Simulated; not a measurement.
## Nudged elastic band run: NaLi$_{8}$Sb$_{4}$Pt$_{4}$

input.yaml

```yaml
crystal:
  lattice:
    - [6.30062, 0.0, 0.0]
    - [0.0, 6.30062, 0.0]
    - [0.0, 0.0, 6.30062]
  atoms:
    - { symbol: Li, position: [0.47630086, 0.52646066, 0.50657262] }
    - { symbol: Li, position: [0.82688337, 0.85711968, 0.63044861] }
    - { symbol: Sb, position: [-0.03727924, 0.00798763, 0.00502577] }
    - { symbol: Pt, position: [0.20565916, 0.30959902, 0.24351389] }
    - { symbol: Li, position: [0.0017191, 0.05115014, 0.43969284] }
    - { symbol: Li, position: [0.41084744, 0.05305322, 1.04773291] }
    - { symbol: Sb, position: [0.47414164, 0.50929515, -0.00685297] }
    - { symbol: Pt, position: [0.70466938, 0.77452473, 0.24321268] }
    - { symbol: Li, position: [-0.06399916, 0.5280789, -0.01908947] }
    - { symbol: Li, position: [0.20826155, 0.72937514, 0.24416815] }
    - { symbol: Sb, position: [0.44951157, 0.00976942, 0.48164935] }
    - { symbol: Pt, position: [0.70604265, 0.23254646, 0.74389751] }
    - { symbol: Li, position: [0.58233876, -0.14149129, -0.14324066] }
    - { symbol: Li, position: [0.70710289, 0.2564112, 0.24252021] }
    - { symbol: Sb, position: [-0.06250979, 0.50993138, 0.49276737] }
    - { symbol: Pt, position: [0.20550611, 0.76807215, 0.74221262] }
    - { symbol: Na, position: [0.20496722, 0.27119081, 0.74337757] }
basis:
  ecutwfc: 420.0
kpoints:
  mp_grid: { grid: [3, 3, 3] }
hamiltonian:
  xc: lda
scf:
  occupations: { method: gaussian, width: 0.15 }
  lower_state_search: "off"
neb:
  images: 5
  f_tol: 0.05
  initial_path: linear
  max_iterations: 71
  optimiser: fire
  final_atoms:
    - { symbol: Li, position: [0.58373863, 0.35535144, 0.35749435] }
    - { symbol: Li, position: [0.705859, 0.74133484, 0.75666639] }
    - { symbol: Sb, position: [-0.06264434, -0.00774301, 0.00933128] }
    - { symbol: Pt, position: [0.20562231, 0.24261659, 0.26786227] }
    - { symbol: Li, position: [0.00111682, -0.06121607, 0.55117993] }
    - { symbol: Li, position: [0.41008145, 0.54635089, 0.55156069] }
    - { symbol: Sb, position: [0.47364691, 0.492443, 0.009695] }
    - { symbol: Pt, position: [0.70524826, 0.74236931, 0.27380759] }
    - { symbol: Li, position: [-0.06379394, 0.48040418, 0.02724074] }
    - { symbol: Li, position: [0.20657817, 0.7434543, 0.22961014] }
    - { symbol: Sb, position: [0.44944944, -0.01917622, 0.50869603] }
    - { symbol: Pt, position: [0.70561834, 0.24327869, 0.7323781] }
    - { symbol: Li, position: [0.47584689, 0.00575954, 0.02671073] }
    - { symbol: Li, position: [0.82736442, 0.12969628, 0.35632054] }
    - { symbol: Sb, position: [-0.03775063, 0.50427513, 0.50815294] }
    - { symbol: Pt, position: [0.20622127, 0.74300662, 0.80940352] }
    - { symbol: Na, position: [0.20518428, 0.24262707, 0.77075392] }
  order_check: true
```

Launched with:

```bash
$ dft run input.yaml --threads 4 --pin off --max-ram 10240MiB --backend cpu --events-out ev --progress --plain --runs-dir out
```

Output, in part (warnings, iteration lines):

```
NEB end point (image 0): max|allowed force component| = 1.180e-2 eV/Å (the criterion of neb.relax_end_points is 1.000e-2)
NEB end point (image 6): max|allowed force component| = 2.483e-2 eV/Å (the criterion of neb.relax_end_points is 1.000e-2)
NEB iter   1: max|band force component| = 8.571e0 eV/Å  barrier→ = 6.4556 eV  barrier← = 6.4556 eV  Δτ_max = 0.1286 Å  (50 SCF iters)
NEB iter   2: max|band force component| = 4.354e0 eV/Å  barrier→ = 4.3054 eV  barrier← = 4.3054 eV  Δτ_max = 0.1902 Å  (33 SCF iters)
NEB iter   3: max|band force component| = 2.108e0 eV/Å  barrier→ = 3.0919 eV  barrier← = 3.0919 eV  Δτ_max = 0.1891 Å  (34 SCF iters)
NEB iter   4: max|band force component| = 2.667e0 eV/Å  barrier→ = 3.1304 eV  barrier← = 3.1304 eV  Δτ_max = 0.0148 Å  (34 SCF iters)
NEB iter   5: max|band force component| = 2.348e0 eV/Å  barrier→ = 3.0038 eV  barrier← = 3.0038 eV  Δτ_max = 0.0277 Å  (30 SCF iters)
NEB iter   6: max|band force component| = 1.801e0 eV/Å  barrier→ = 2.8041 eV  barrier← = 2.8041 eV  Δτ_max = 0.0372 Å  (30 SCF iters)
NEB iter   7: max|band force component| = 1.288e0 eV/Å  barrier→ = 2.6033 eV  barrier← = 2.6033 eV  Δτ_max = 0.0425 Å  (30 SCF iters)
NEB iter   8: max|band force component| = 7.543e-1 eV/Å  barrier→ = 2.4557 eV  barrier← = 2.4556 eV  Δτ_max = 0.0426 Å  (30 SCF iters)
[... lines left out ...]
NEB iter  71: max|band force component| = 7.954e-2 eV/Å  barrier→ = 1.2897 eV  barrier← = 1.2896 eV  CI = image 3  Δτ_max = 0.0851 Å  (30 SCF iters)
Error: NEB band did not converge after 71 iterations: max|band force component| = 7.95e-2 eV/Å (threshold 5.0e-2); raise `neb.max_iterations` in a new run, which can start from the last band evaluated (`neb.initial_path`, with `crystal.atoms` and `neb.final_atoms` set to its first and last images), …
```

It did not converge within its limit. The band didn't meet its force threshold, so its energies are provisional: the largest band force was still 0.08 eV/Å, and over the last iterations the top moved between 1.29 and 1.30 eV. Neighbouring images lie up to 1.9 Å apart, so the band is torn or far too coarse. Limits of this set-up: coarse k mesh.

Final band (atoms are numbered from 1 in the order of the input):

```
image  path coordinate (Å)  energy (eV)  Li1–Li10 (Å)  Li1–Pt16 (Å)  Sb3–Li6 (Å)
    0                 0.00         0.00          2.69          2.73         2.85
    1                 1.91         0.64          2.77          2.81         2.77
    2                 3.82         0.29          2.95          2.80         2.64
    3                 5.72         1.29          2.75          2.69         3.24
    4                 7.63         0.29          2.18          2.53         4.57
    5                 9.54         0.64          2.70          3.39         4.52
    6                11.44         0.00          3.50          4.44         5.01
```

Time of the run: 34 min on 4 threads of Intel(R) Xeon(R) Platinum 8488C (Sapphire Rapids), with other jobs on the host, peak memory 2 GiB.
